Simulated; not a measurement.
# CH7BSi2: single points with varied inputs, part 2 of 2

Gaussian basis; the settings change from run to run. Earlier steps stand in the parts before.

## 9. PBE0-DH/def2-mTZVP

This run has charge +1, multiplicity 2, coordinates scaled by 0.92, a grid of angular degree 11.

Contents of in.yaml:

```yaml
crystal:
  periodic: [false, false, false]
  atoms:
    - {symbol: B, position_ang: [-0.713000, 1.243580, -0.276783]}
    - {symbol: C, position_ang: [-0.728041, -0.121100, -0.020943]}
    - {symbol: Si, position_ang: [0.280188, -0.798171, 1.208549]}
    - {symbol: Si, position_ang: [0.919943, -0.433654, -0.712607]}
    - {symbol: H, position_ang: [-1.408487, 1.693587, -1.004134]}
    - {symbol: H, position_ang: [0.033927, 1.892442, 0.218689]}
    - {symbol: H, position_ang: [-1.442903, -0.683473, -0.440116]}
    - {symbol: H, position_ang: [0.002050, -2.085582, 1.553044]}
    - {symbol: H, position_ang: [0.596475, 0.002642, 2.261388]}
    - {symbol: H, position_ang: [1.624458, 0.658284, -1.117496]}
    - {symbol: H, position_ang: [0.895284, -1.420995, -1.650641]}
basis:
  gaussian: {orbitals: def2-mTZVP, final_grid: {core_spheres: 5, valence_spheres: 4, degree: 11}}
total_charge: 1
magnetization: {spin_polarized: true, initial_magnetization: 1}
hamiltonian: {xc: {name: PBE0-DH}}
output: {forces: true}
```

Command:

```
> dft run in.yaml --threads 2 --pin off --events-out ev --progress --plain --max-ram 4352MiB
```

Log:

```text
Functional definition: PBE0-DH
  name "PBE0-DH"
  cite "Brémond & Adamo, J. Chem. Phys. 135, 024106 (2011) doi:10.1063/1.3604569"
  cite "Perdew, Burke & Ernzerhof, Phys. Rev. Lett. 77, 3865 (1996) doi:10.1103/PhysRevLett.77.3865"
  parameter a = 1/2
  parameter c = 1/8
  exchange = (1 - a)*pbe_x + a*exact_x
  correlation = (1 - c)*pbe_c + c*(mp2_os + mp2_ss)
969 factors; integrals over basis functions are off by at most 1.0e-3 eV
mean field evaluation 1: about -17547.4763 eV, gradient 4.7e1 eV
mean field evaluation 2: about -17547.5530 eV, gradient 4.7e1 eV
mean field evaluation 4: about -17558.0809 eV, gradient 5.7e0 eV
mean field evaluation 8: about -17558.3029 eV, gradient 4.4e-1 eV
mean field evaluation 16: about -17558.3066 eV, gradient 1.9e-3 eV
mean field -17558.30656160 eV, -645.2558646911 hartree, gradient 6.3e-6 eV, S^2 0.754873; 0 other end points of the search recorded, 0 dependent functions left out
12 core orbitals not correlated: weight in the atoms' cores, before any rotation towards them, 1.000 or more for the frozen orbitals, at most 0.000 for the correlated occupied ones
reference -17558.30657569 eV, -645.2558652088 hartree; 11, 10 occupied and 80, 81 virtual orbitals, 969 factors
second order -12.43171413 eV of doubles, -0.00000000 eV of singles
the calculation of the forces begins
Total energy: -17559.86053995 eV, -645.3129723422 hartree
Atom 0 at    -0.713000     1.243580    -0.276783 Å, force     0.142015     3.199796     0.302153 eV/Å
Atom 1 at    -0.728041    -0.121100    -0.020943 Å, force    -0.073806    -1.388667     0.159001 eV/Å
Atom 2 at     0.280188    -0.798171     1.208549 Å, force    -1.481669    -1.200607     5.761170 eV/Å
Atom 3 at     0.919943    -0.433654    -0.712607 Å, force     1.157159     0.661720    -4.479480 eV/Å
Atom 4 at    -1.408487     1.693587    -1.004134 Å, force    -1.916284     0.978172    -1.537711 eV/Å
Atom 5 at     0.033927     1.892442     0.218689 Å, force     1.782303     1.694765     0.915180 eV/Å
Atom 6 at    -1.442903    -0.683473    -0.440116 Å, force    -2.440266    -2.831139    -1.546818 eV/Å
Atom 7 at     0.002050    -2.085582     1.553044 Å, force    -0.290639    -2.745282     0.460627 eV/Å
Atom 8 at     0.596475     0.002642     2.261388 Å, force     1.190902     1.769090     1.895489 eV/Å
Atom 9 at     1.624458     0.658284    -1.117496 Å, force     1.791398     2.139439    -0.342074 eV/Å
Atom 10 at     0.895284    -1.420995    -1.650641 Å, force     0.138887    -2.277287    -1.587537 eV/Å
Dipole moment:     0.239752    -0.330681     0.025085 e Å
```

Run time: 4.3 s. Hardware: 2 threads of Arm Neoverse V2, shared host.

Largest force 6.069 eV/Å, ⟨S²⟩ 0.755.

## 10. RPBE/aug-cc-pVTZ

Options: multiplicity 3, coordinates scaled by 1.05, D4 dispersion.

Contents of in.yaml:

```yaml
crystal:
  periodic: [false, false, false]
  atoms:
    - {symbol: B, position_ang: [-0.813750, 1.419303, -0.315893]}
    - {symbol: C, position_ang: [-0.830917, -0.138212, -0.023902]}
    - {symbol: Si, position_ang: [0.319780, -0.910956, 1.379322]}
    - {symbol: Si, position_ang: [1.049935, -0.494932, -0.813301]}
    - {symbol: H, position_ang: [-1.607512, 1.932898, -1.146023]}
    - {symbol: H, position_ang: [0.038721, 2.159852, 0.249591]}
    - {symbol: H, position_ang: [-1.646792, -0.780051, -0.502307]}
    - {symbol: H, position_ang: [0.002340, -2.380284, 1.772496]}
    - {symbol: H, position_ang: [0.680759, 0.003015, 2.580932]}
    - {symbol: H, position_ang: [1.854001, 0.751302, -1.275403]}
    - {symbol: H, position_ang: [1.021792, -1.621787, -1.883883]}
basis:
  gaussian: {orbitals: aug-cc-pVTZ}
magnetization: {spin_polarized: true, initial_magnetization: 2}
hamiltonian: {xc: {name: RPBE}, dispersion: d4}
```

Launched as before.

Log:

```text
Functional definition: RPBE
  name "RPBE"
  cite "Hammer, Hansen & Nørskov, Phys. Rev. B 59, 7413 (1999) doi:10.1103/PhysRevB.59.7413"
  cite "Perdew, Burke & Ernzerhof, Phys. Rev. Lett. 77, 3865 (1996) doi:10.1103/PhysRevLett.77.3865"
  parameter kappa = 0.804
  parameter beta = 0.06672455060314922
  exchange = rpbe_x(kappa = kappa, mu = beta*pi^2/3)
  correlation = pbe_c(beta = beta)
1548 factors; their error is unknown
mean field evaluation 1: about -17558.4755 eV, gradient 5.5e1 eV
mean field evaluation 2: about -17347.5809 eV, gradient 1.4e2 eV
mean field evaluation 4: about -17559.7988 eV, gradient 4.0e1 eV
mean field evaluation 8: about -17577.2940 eV, gradient 9.2e-1 eV
mean field evaluation 16: about -17577.2680 eV, gradient 1.8e-2 eV
mean field evaluation 32: about -17576.2466 eV, gradient 8.6e0 eV
mean field evaluation 64: about -17577.0474 eV, gradient 4.0e0 eV
mean field -17577.26795144 eV, -645.9526829154 hartree, gradient 1.4e-5 eV, S^2 2.006547; 8 other end points of the search recorded, 0 dependent functions left out
reference -17577.26805966 eV, -645.9526868921 hartree; 24, 22 occupied and 329, 331 virtual orbitals, 1548 factors
Total energy: -17578.12356132 eV, -645.9841259983 hartree
```

Wall time 36 s (2 threads of Arm Neoverse V2, shared host); peak memory 1.1 GiB.

⟨S²⟩ 2.007.

## 11. The runs in one table

```tsv
level	charge	multiplicity	geometry	functions	energy (eV)	time
LC-wPBE/STO-3G	0	1	relaxed	35	-17369.968	2.6 s
HSE06/def2-SVPD	1	2	relaxed	144	-17556.794	22 s
r2SCAN50/STO-3G	0	1	relaxed	35	-17401.115	1.2 s
B2PLYP/def2-TZVPD	1	2	relaxed	223	-17564.765	18 s
RPA/def2-TZVP	0	1	relaxed	178	-17558.993	6.5 s
wB97/cc-pVTZ-DK	0	1	relaxed	226	-17615.285	5.5 s
RPBE/cc-pVTZ	0	1	shaken	226	-17581.496	3.4 s
PBE0-DH/def2-mTZVP	1	2	scaled	103	-17559.861	4.3 s
RPBE/aug-cc-pVTZ	0	3	scaled	353	-17578.124	36 s
```

## 12. Results

This closing draws on all 2 parts.

| quantity | value |
| --- | --- |
| runs | 9 |
| quickest | r2SCAN50/STO-3G, 1.2 s |
| slowest | RPBE/aug-cc-pVTZ, 36 s |
| spread of total energies, same state and geometry | 245.3 eV |
| dipole, same state and geometry | 2.60 to 2.62 D |

Run time spans a factor of 28, from r2SCAN50/STO-3G to RPBE/aug-cc-pVTZ. The jobs differ in tasks and options as well as level. Total energies at one charge and spin differ by 245 eV between levels, so only differences within one level mean anything. Some of these runs are scalar-relativistic and others not, which shifts the totals of all-electron atoms past neon by eV; core potentials, where a basis has them, take the core out of the total altogether. At the PBE0-D4/def2-TZVP geometry and in the same state, runs without warnings or point charges leave forces up to 1.32 eV/Å (r2SCAN50/STO-3G), against 4.8 eV/Å where the atoms were moved.
